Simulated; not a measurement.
# ZnPt3: candidate structures

2 trial structures of ZnPt3 are relaxed, then compared.

Computed with an electronic-structure code (DFT PBE, scalar-relativistic, plane waves, PAW, unless a step's input says otherwise).

## (1) Starting point

It takes space group Pm-3m (No. 221, cubic). The conventional cell has a = 3.893 Å, b = 3.893 Å, c = 3.893 Å, α = 90.00°, β = 90.00°, γ = 90.00°. Zn (site symmetry m-3m) is surrounded by 12 Pt at 2.75 Å. Pt (site symmetry 4/mmm) has 4 Zn at 2.75 Å and 8 Pt at 2.75 Å as nearest neighbours.

As a file:

```
Zn Pt
1.0
     3.89300    0.00000    0.00000
     0.00000    3.89300    0.00000
     0.00000    0.00000    3.89300
Zn Pt
1 3
Direct
  0.00000 0.00000 0.00000
  0.00000 0.50000 0.50000
  0.50000 0.00000 0.50000
  0.50000 0.50000 0.00000
```

This is candidate A: structure reported for this formula (Pm-3m, No. 221).

## (2) Probe: one point at the start (candidate A)

input.yaml

```yaml
crystal:
  lattice:
    - [3.893, 0.0, 0.0]
    - [0.0, 3.893, 0.0]
    - [0.0, 0.0, 3.893]
  atoms:
    - { symbol: Zn, position: [0.0, 0.0, 0.0] }
    - { symbol: Pt, position: [0.0, 0.5, 0.5] }
    - { symbol: Pt, position: [0.5, 0.0, 0.5] }
    - { symbol: Pt, position: [0.5, 0.5, 0.0] }
basis:
  ecutwfc: 420
kpoints:
  mp_grid: { grid: [6, 6, 6] }
hamiltonian:
  xc: pbe
scf:
  occupations: { method: gaussian, width: 0.1 }
  lower_state_search: "off"
output:
  forces: true
  stress: true
  eigenvalues: true
```

Launch:

```
> dft run input.yaml --threads 1 --pin off --max-ram 2560MiB --backend cpu --events-out ev --progress --plain --runs-dir out
```

The log of the run, shortened:

```text
[...]
SCF converged after 7 iterations
Free energy (F): -40889.323804 eV
[...]
E sigma→0 (E₀):  -40889.311970 eV
Entropy (-TS):   -0.023668 eV (-5.917 meV/atom)
Fermi energy:    20.568925 eV
[...]
--- Forces (eV/Å), atoms counted from 1 ---
  atom   1  Zn    -0.00000000    -0.00000000    -0.00000000
  atom   2  Pt     0.00000000     0.00000000    -0.00000000
  atom   3  Pt     0.00000000    -0.00000000     0.00000000
  atom   4  Pt    -0.00000000    -0.00000000     0.00000000
[...]
--- Stress (GPa, compression-positive) ---
        6.139684      -0.000000       0.000000
       -0.000000       6.139684      -0.000000
        0.000000      -0.000000       6.139684
  P = ⅓ Tr σ = 6.1397 GPa (61.397 kbar)
--- Band table (eV; the first three rows and the last of 20) ---
[...]
```

Run time: 5.3 s. Hardware: 1 thread of Intel Xeon Platinum 8259CL at 2.50GHz (Skylake/Cascade Lake), shared host; peak memory 0.4 GiB.

From the probe: pressure 6.1 GPa, largest force 0.00 eV/Å, gap on this mesh none (metal). Stress or forces are large, so a loose relaxation on a coarse mesh comes first.

## (3) Coarse relaxation (candidate A)

input.yaml, as its differences from that of step 2:

```diff
@@ -13,3 +13,3 @@
 kpoints:
-  mp_grid: { grid: [6, 6, 6] }
+  mp_grid: { grid: [4, 4, 4] }
 hamiltonian:
@@ -23 +23,6 @@
   eigenvalues: true
+relax:
+  adjacent_minimum: "off"
+  f_tol: 0.04
+  max_steps: 70
+  cell: { stress_tol: 0.4 }
```

Launch:

```
> dft run input.yaml --threads 1 --pin off --max-ram 2560MiB --backend cpu --events-out ev --progress --plain --runs-dir out
```

The log of the run:

```text
Warning: RAYON_NUM_THREADS=1 ignored (pool sized by the plan → 1); use --threads N
Engine: dft, x86_64-unknown-linux-gnu
Pseudopotentials: kind: paw
Pseudopotential: Zn, paw, valence charge 12, recommended cutoff 420 eV (normal), Zn.paw
Pseudopotential: Pt, paw, valence charge 18, recommended cutoff 420 eV (normal), Pt.paw
Functional definition: PBE
  parameter kappa = 0.804
  parameter beta = 0.06672455060314922
  exchange = pbe_x(kappa = kappa, mu = beta*pi^2/3)
  correlation = pbe_c(beta = beta)
Crystal: 4 atoms, lattice volume = 59.000 Å³
Basis set: ecut = 420 eV, 1189 PW (Γ), exchange–correlation on 54×54×54 points (8 copies of the dense FFT grid, shifted against one another)
Bands: 40, of which v1, the nominal top of the filled ones, is band 33 counted from 1 (32 counted from 0)
Symmetry: 48 space group operations
Space group: Pm-3m (ITA 221), of the structure as read, at distance tolerance 3.9e-5 Å
k-points: 10 of 64
Non-local potential: Zn, projectors of the file, l = 0: 2, l = 1: 2, l = 2: 3, l = 3: 1
Non-local potential: Pt, projectors of the file, l = 0: 3, l = 1: 2, l = 2: 2, l = 3: 1
PAW form: soft (Blöchl's): semilocal exchange-correlation on the pseudo side does not see the compensation charge
PAW one-centre angular grid: Zn, 590 points (default); XC on 64 Gauss nodes
PAW one-centre angular grid: Pt, 590 points (default); XC on 64 Gauss nodes
Initial density: superposition of atomic densities (neutral atoms: chi_scale 0, normalization atom), corrected by the library's trained network
Initial wavefunctions: pseudopotential atomic-orbital guess
Functional: x = pbe(κ = 0.804, μ = 0.2195149727645171), c = pbe(β = 0.06672455060314922)
SCF iter   1: F=—  HF=-40889.453526 eV  |F-HF|=—  |Δ(HF+E_count)|=         —  Δρ=5.02e-3  dr2=6.56e-3  ethr=1.77e-3  ⟨swp⟩=5.6  Hψ=1421  notcnv=0  defer=3
preconditioner: auto → Resta (q_TF=auto, 2.780 Å⁻¹)  ε∞=11.2  [insulator: Δε(μ)=0.139 eV  Ē_g=9.795 eV  σ=0.100 eV  W_gap=0.54  n_scr=18 (ndim 8)  ℏωp=31.3 eV  f_vac=0.000  D(μ)=3.39/eV (n_scr^D=26)  ε∞_Penn≈11.2]
SCF iter   2: F=—  HF=-40889.455028 eV  |F-HF|=—  |Δ(HF+E_count)|=   1.50e-3  Δρ=2.57e-3  dr2=1.88e-3  ethr=9.94e-6  ⟨swp⟩=2.1  Hψ=668  notcnv=0  defer=3
SCF iter   3: F=—  HF=-40889.455071 eV  |F-HF|=—  |Δ(HF+E_count)|=   4.31e-5  Δρ=7.92e-4  dr2=2.45e-4  ethr=2.85e-6  ⟨swp⟩=2.0  Hψ=586  notcnv=0  defer=3
SCF iter   4: F=—  HF=-40889.454961 eV  |F-HF|=—  |Δ(HF+E_count)|=   1.11e-4  Δρ=2.70e-4  dr2=2.54e-5  ethr=3.71e-7  ⟨swp⟩=2.0  Hψ=553  notcnv=0  defer=3
SCF iter   5: F=—  HF=-40889.454982 eV  |F-HF|=—  |Δ(HF+E_count)|=   2.14e-5  Δρ=4.99e-5  dr2=1.52e-6  ethr=3.85e-8  ⟨swp⟩=2.0  Hψ=473  notcnv=0  defer=3
SCF iter   6: F=-40889.454982 eV  HF=-40889.454982 eV  |F-HF|=3.92e-8  |Δ(HF+E_count)|=   1.61e-7  Δρ=1.53e-5  dr2=8.96e-8  ethr=1.52e-10  ⟨swp⟩=6.4  Hψ=1908  notcnv=0
SCF 1 converged in 6 iterations: F = -40889.454982 eV  dr2 = 8.96e-8
relax step   1: F+E_penalty+E_count = -40889.45498197 eV  Δ(F+E_penalty+E_count) = +0.000e0 eV  max|allowed force component| = 6.102e-29 eV/Å  Δτ_max = 0.0000 Å  P = +5.598 GPa  Ω = 59.000 Å³  (6 SCF iters, dr2 threshold 1.00e-7 eV, accepted)
Crystal: 4 atoms, lattice volume = 62.229 Å³
Basis set: ecut = 420 eV, 1213 PW (Γ), exchange–correlation on 54×54×54 points (8 copies of the dense FFT grid, shifted against one another)
Initial density: handed on by an earlier stage of this run
Initial wavefunctions: those handed on with the density
iter 1 solved again at ethr=5.52e-5 eV; its pass at ethr=3.10e-3 eV (dr2=3.64e-2 eV) is discarded
SCF iter   1: F=—  HF=-40889.454009 eV  |F-HF|=—  |Δ(HF+E_count)|=         —  Δρ=6.87e-3  dr2=3.72e-2  ethr=5.52e-5  ⟨swp⟩=1.6  Hψ=1858  notcnv=0
preconditioner: auto → Kerker (q_TF=auto, 2.755 Å⁻¹)  [metal: Δε(μ)=0.057 eV  Ē_g=9.269 eV  σ=0.100 eV  W_gap=0.31  n_scr=26 (ndim 8)  ℏωp=30.5 eV  f_vac=0.000  D(μ)=4.13/eV (n_scr^D=32)]
SCF iter   2: F=—  HF=-40889.448217 eV  |F-HF|=—  |Δ(HF+E_count)|=   5.79e-3  Δρ=3.53e-3  dr2=1.07e-2  ethr=5.52e-5  ⟨swp⟩=1.0  Hψ=400  notcnv=0
SCF iter   3: F=—  HF=-40889.446307 eV  |F-HF|=—  |Δ(HF+E_count)|=   1.91e-3  Δρ=1.19e-3  dr2=9.77e-4  ethr=1.62e-5  ⟨swp⟩=2.0  Hψ=547  notcnv=0
SCF iter   4: F=—  HF=-40889.445967 eV  |F-HF|=—  |Δ(HF+E_count)|=   3.40e-4  Δρ=5.29e-4  dr2=1.10e-4  ethr=1.48e-6  ⟨swp⟩=2.0  Hψ=586  notcnv=0
SCF iter   5: F=—  HF=-40889.445956 eV  |F-HF|=—  |Δ(HF+E_count)|=   1.07e-5  Δρ=1.05e-4  dr2=8.68e-6  ethr=1.67e-7  ⟨swp⟩=2.4  Hψ=677  notcnv=0
SCF iter   6: F=—  HF=-40889.445956 eV  |F-HF|=—  |Δ(HF+E_count)|=   5.93e-7  Δρ=3.57e-5  dr2=6.08e-7  ethr=1.32e-8  ⟨swp⟩=2.2  Hψ=563  notcnv=0
SCF iter   7: F=-40889.445956 eV  HF=-40889.445956 eV  |F-HF|=2.99e-9  |Δ(HF+E_count)|=   1.10e-7  Δρ=5.45e-6  dr2=1.42e-8  ethr=6.06e-10  ⟨swp⟩=5.3  Hψ=1643  notcnv=0
SCF 2 converged in 7 iterations: F = -40889.445956 eV  dr2 = 1.42e-8
relax step   2: F+E_penalty+E_count = -40889.44595553 eV  Δ(F+E_penalty+E_count) = +9.026e-3 eV  max|allowed force component| = 7.954e-30 eV/Å  Δτ_max = 0.0000 Å  P = -5.622 GPa  Ω = 62.229 Å³  energy of the carried Pulay correction = -2.050e-3 eV  (7 SCF iters, dr2 threshold 4.00e-7 eV, rejected (line search))
Crystal: 4 atoms, lattice volume = 60.568 Å³
iter 1 solved again at ethr=1.56e-5 eV; its pass at ethr=3.10e-3 eV (dr2=1.03e-2 eV) is discarded
SCF iter   1: F=—  HF=-40889.480840 eV  |F-HF|=—  |Δ(HF+E_count)|=         —  Δρ=3.48e-3  dr2=8.97e-3  ethr=1.56e-5  ⟨swp⟩=1.5  Hψ=1744  notcnv=0
preconditioner: auto → Kerker (q_TF=auto, 2.768 Å⁻¹)  [metal: Δε(μ)=0.125 eV  Ē_g=9.579 eV  σ=0.100 eV  W_gap=0.49  n_scr=18 (ndim 8)  ℏωp=30.9 eV  f_vac=0.000  D(μ)=3.50/eV (n_scr^D=32)]
SCF iter   2: F=—  HF=-40889.479349 eV  |F-HF|=—  |Δ(HF+E_count)|=   1.49e-3  Δρ=1.79e-3  dr2=2.50e-3  ethr=1.36e-5  ⟨swp⟩=1.0  Hψ=400  notcnv=0
preconditioner: auto → Resta (q_TF=auto, 2.768 Å⁻¹)  ε∞=11.4  [insulator: Δε(μ)=0.125 eV  Ē_g=9.575 eV  σ=0.100 eV  W_gap=0.51  n_scr=18 (ndim 8)  ℏωp=30.9 eV  f_vac=0.000  D(μ)=3.62/eV (n_scr^D=32)  ε∞_Penn≈11.4]
SCF iter   3: F=—  HF=-40889.478912 eV  |F-HF|=—  |Δ(HF+E_count)|=   4.37e-4  Δρ=7.40e-4  dr2=2.80e-4  ethr=3.78e-6  ⟨swp⟩=2.0  Hψ=565  notcnv=0
SCF iter   4: F=—  HF=-40889.478787 eV  |F-HF|=—  |Δ(HF+E_count)|=   1.25e-4  Δρ=2.70e-4  dr2=2.61e-5  ethr=4.25e-7  ⟨swp⟩=2.0  Hψ=584  notcnv=0
SCF iter   5: F=—  HF=-40889.478796 eV  |F-HF|=—  |Δ(HF+E_count)|=   8.66e-6  Δρ=4.52e-5  dr2=1.17e-6  ethr=3.96e-8  ⟨swp⟩=2.5  Hψ=679  notcnv=0
SCF iter   6: F=—  HF=-40889.478799 eV  |F-HF|=—  |Δ(HF+E_count)|=   2.75e-6  Δρ=1.33e-5  dr2=6.90e-8  ethr=1.77e-9  ⟨swp⟩=2.0  Hψ=615  notcnv=0
SCF iter   7: F=-40889.478799 eV  HF=-40889.478799 eV  |F-HF|=8.00e-11  |Δ(HF+E_count)|=   9.04e-9  Δρ=1.39e-6  dr2=8.33e-10  ethr=3.88e-12  ⟨swp⟩=3.3  Hψ=1746  notcnv=0
SCF 3 converged in 7 iterations: F = -40889.478799 eV  dr2 = 8.33e-10
relax step   3: F+E_penalty+E_count = -40889.47879865 eV  Δ(F+E_penalty+E_count) = -2.382e-2 eV  max|allowed force component| = 8.178e-29 eV/Å  Δτ_max = 0.0000 Å  P = -0.353 GPa  Ω = 60.568 Å³  energy of the carried Pulay correction = -1.010e-3 eV  (7 SCF iters, accepted)
Initial wavefunctions: pseudopotential atomic-orbital guess (no wavefunctions were taken with the density)
iter 1 solved again at ethr=3.97e-8 eV; its pass at ethr=3.10e-3 eV (dr2=2.62e-5 eV) is discarded
SCF iter   1: F=—  HF=-40889.479770 eV  |F-HF|=—  |Δ(HF+E_count)|=         —  Δρ=2.52e-4  dr2=1.32e-6  ethr=3.97e-8  ⟨swp⟩=3.0  Hψ=2429  notcnv=0
preconditioner: auto → Resta (q_TF=auto, 2.768 Å⁻¹)  ε∞=11.4  [insulator: Δε(μ)=0.125 eV  Ē_g=9.574 eV  σ=0.100 eV  W_gap=0.53  n_scr=18 (ndim 8)  ℏωp=30.9 eV  f_vac=0.000  D(μ)=3.74/eV (n_scr^D=32)  ε∞_Penn≈11.4]
SCF iter   2: F=—  HF=-40889.479863 eV  |F-HF|=—  |Δ(HF+E_count)|=   9.27e-5  Δρ=1.37e-4  dr2=1.14e-6  ethr=2.01e-9  ⟨swp⟩=2.0  Hψ=565  notcnv=0
SCF iter   3: F=—  HF=-40889.479886 eV  |F-HF|=—  |Δ(HF+E_count)|=   2.29e-5  Δρ=4.29e-5  dr2=6.35e-8  ethr=1.72e-9  ⟨swp⟩=2.0  Hψ=478  notcnv=0
SCF iter   4: F=—  HF=-40889.479889 eV  |F-HF|=—  |Δ(HF+E_count)|=   2.69e-6  Δρ=4.10e-6  dr2=4.02e-9  ethr=9.62e-11  ⟨swp⟩=2.0  Hψ=574  notcnv=0
iter 5 did not close the SCF: its close was put off for the readings that it lacked (scf_convergence_deferred on its scf_iter line)
SCF iter   5: F=-40889.479889 eV  HF=-40889.479889 eV  |F-HF|=5.53e-10  |Δ(HF+E_count)|=   2.17e-8  Δρ=8.28e-7  dr2=9.91e-11  ethr=6.10e-12  ⟨swp⟩=2.1  Hψ=583  notcnv=0
SCF iter   6: F=-40889.479889 eV  HF=-40889.479889 eV  |F-HF|=7.28e-12  |Δ(HF+E_count)|=  6.48e-10  Δρ=9.63e-8  dr2=2.71e-12  ethr=1.00e-12  ⟨swp⟩=2.0  Hψ=1175  notcnv=0
SCF 4 converged in 6 iterations: F = -40889.479889 eV  dr2 = 2.71e-12
relax step   4: F+E_penalty+E_count = -40889.47988854 eV  Δ(F+E_penalty+E_count) = -1.090e-3 eV  max|allowed force component| = 1.480e-28 eV/Å  Δτ_max = 0.0000 Å  P = -0.358 GPa  Ω = 60.568 Å³  stress off target by 3.58e-1 GPa  SCF on the basis re-selected at this cell (its energy is not comparable with the rows above)  (6 SCF iters)
basis re-selected at this cell: Δ(F+E_penalty+E_count) = -1.090e-3 eV, ΔP = -0.005 GPa vs the last step (what re-selecting the basis moved, of the pressure what is left beyond the Pulay correction that the steps carried, after the strain that the cell walked since its last selection, with what the two solves' SCF thresholds leave and, on support functions, any second-order correction that the steps lacked; it is no measure of the basis error at this ecutwfc). This SCF's stress stands 3.58e-1 GPa from its target on what of the cell is left free (relax.cell.stress_tol is 4.00e-1 GPa) and its largest allowed force component is 1.48e-28 eV/Å (relax.f_tol is 4.00e-2 eV/Å): within both
SCF converged after 6 iterations
Free energy (F): -40889.479889 eV
Harris-Foulkes:  -40889.479889 eV  (|F-HF|=7.28e-12)
Internal energy: -40889.461203 eV  (E = F + TS)
E sigma→0 (E₀):  -40889.470546 eV
Entropy (-TS):   -0.018686 eV (-4.672 meV/atom)
Fermi energy:    19.783926 eV
--- Per-component energies (eV) ---
  E_band       = -397.311079
  E_kinetic    = 2044.210233
  E_local      = -6105.821354  (includes V_loc(G=0)·N_el)
  E_nonlocal   = 1212.636212
  E_hartree    = 2337.943209
  E_xc         = -923.191103
  E_vxc        = -961.422332  (∫ρ·V_xc dr)
  E_paw        = -30189.982408  (= ΣΔE_a)
  E_vpaw       = -1262.800511  (= ΣTr[D̂ρ^β])
  E_aug_tail   = 0.000214  (compensation charges beyond the density's cutoff)
  E_ewald      = -9265.256207
  E_smearing   = -0.018686  (= −TS)
  E_closure    = -0.000000  (closes the sum)
  Σ components = -40889.479889   (vs F -40889.479889, Δ=0.00e0)
--- Forces (eV/Å), atoms counted from 1 ---
  atom   1  Zn     0.00000000     0.00000000     0.00000000
  atom   2  Pt    -0.00000000     0.00000000     0.00000000
  atom   3  Pt     0.00000000    -0.00000000     0.00000000
  atom   4  Pt    -0.00000000     0.00000000     0.00000000
  max |Σ_I F_I| component: 2.16e-28 eV/Å
--- Stress (GPa, compression-positive) ---
       -0.358154       0.000000       0.000000
        0.000000      -0.358154       0.000000
        0.000000       0.000000      -0.358154
  P = ⅓ Tr σ = -0.3582 GPa (-3.582 kbar)
--- Band table (eV; the first three rows and the last of 10) ---
  k-point 0: bands = ["-78.3658", "-78.3332", "-78.3332", "-32.7420", "-32.7420", "-32.7420", "-32.5338", "-32.5338", "-32.5338", "-32.4290", "-32.4290", "-32.4290", "9.9834", "12.5584", "12.5584", "12.7800", "12.7800", "12.7800", "13.0528", "14.8210", "14.8210", "14.8210", "15.4242", "15.4242", "18.0946", "18.0946", "18.0946", "19.1979", "19.1979", "20.1231", "20.5993", "20.5993", "20.5993", "21.0947", "21.0947", "21.0947", "26.5104", "27.7626", "27.7626", "29.7872"]
  k-point 1: bands = ["-78.3616", "-78.3373", "-78.3332", "-32.7178", "-32.7178", "-32.6985", "-32.5417", "-32.5417", "-32.5353", "-32.4771", "-32.4459", "-32.4459", "10.7455", "12.7216", "12.7635", "12.8809", "12.9508", "12.9508", "13.5261", "14.8078", "15.0177", "15.0801", "15.0801", "15.8259", "17.3478", "17.3478", "17.8808", "18.3056", "18.8720", "18.9425", "18.9425", "19.1162", "19.5116", "20.6009", "23.5642", "23.5642", "25.6470", "27.6236", "29.5147", "29.5147"]
  k-point 2: bands = ["-78.3549", "-78.3440", "-78.3332", "-32.6865", "-32.6865", "-32.5962", "-32.5839", "-32.5572", "-32.5572", "-32.5368", "-32.4623", "-32.4623", "12.4942", "12.5232", "12.9568", "12.9904", "13.1518", "13.1518", "13.6711", "14.4119", "14.7911", "15.4539", "15.4539", "16.6529", "16.7053", "16.7053", "17.0994", "17.6102", "17.6661", "18.0073", "18.0073", "18.2008", "19.2877", "20.6025", "24.8514", "26.7445", "26.7445", "26.8189", "26.8189", "27.4726"]
  k-point 9: bands = ["-78.3440", "-78.3440", "-78.3440", "-32.8592", "-32.6922", "-32.6922", "-32.6922", "-32.4613", "-32.4613", "-32.4258", "-32.4258", "-32.4258", "12.4857", "12.4857", "12.4857", "12.7544", "13.2439", "13.2439", "14.4339", "14.4339", "14.4339", "16.2944", "16.2944", "16.2944", "17.9843", "17.9843", "17.9843", "18.6193", "18.6193", "18.8225", "18.8225", "18.8225", "19.7151", "20.1529", "20.1529", "20.1529", "24.0505", "24.7812", "24.7812", "24.7812"]
--- Relaxed structure (3 steps of the walk, 2 accepted, 1 SCFs on fresh bases) ---
  F+E_penalty+E_count = -40889.47988854 eV   max|allowed force component| = 1.480e-28 eV/Å   (the final SCF, on the basis selected at the relaxed cell)
  cell:  # Å, volume = 60.5683 Å³
    - [3.9271897445567934, 5.456801509097168e-34, 0.0]
    - [5.456801509097168e-34, 3.9271897445567934, 0.0]
    - [0.0, 0.0, 3.9271897445567934]
  atoms:
    - { symbol: Zn, position: [-2.5309221236280177e-47, -9.959647245758401e-48, -9.373785643066729e-49] }
    - { symbol: Pt, position: [0.0, 0.5000000000000001, 0.5000000000000001] }
    - { symbol: Pt, position: [0.5000000000000001, 1.1129392252823903e-47, 0.5000000000000001] }
    - { symbol: Pt, position: [0.5000000000000001, 0.5000000000000001, 2.8121356929200197e-48] }
```

Run time: 8.7 s. Hardware: 1 thread of Intel Xeon Platinum 8259CL at 2.50GHz (Skylake/Cascade Lake), shared host; peak memory 0.39 GiB.

Relaxation path:

| step | energy from step 1 (eV/cell) | largest force component (eV/Å) | pressure (GPa) | volume (Å³) |
| --- | --- | --- | --- | --- |
| 1 | 0.0000 | 0.0000 | 5.60 | 59.00 |
| 2 | 0.0090 | 0.0000 | -5.62 | 62.23 |
| 3 | -0.0238 | 0.0000 | -0.35 | 60.57 |
| 4 | -0.0249 | 0.0000 | -0.36 | 60.57 |

Step 1 is the start. Step 4 repeats the geometry before it on a plane-wave basis chosen anew for that cell, so its energy need not be comparable with the rows above. Step 2 was tried and not accepted.

|  | before | after | change |
| --- | --- | --- | --- |
| a (Å) | 3.893 | 3.927 | +0.9 % |
| b (Å) | 3.893 | 3.927 | +0.9 % |
| c (Å) | 3.893 | 3.927 | +0.9 % |
| volume (Å³/atom) | 14.75 | 15.14 | +2.7 % |
| shortest distance (Å) | 2.753 | 2.777 | +0.9 % |
| space group (0.01 Å) | Pm-3m | Pm-3m | same |

Forces and stress were held to the start's 48 operations: a distortion of lower symmetry was not tested.

[end of part 1 of 4]
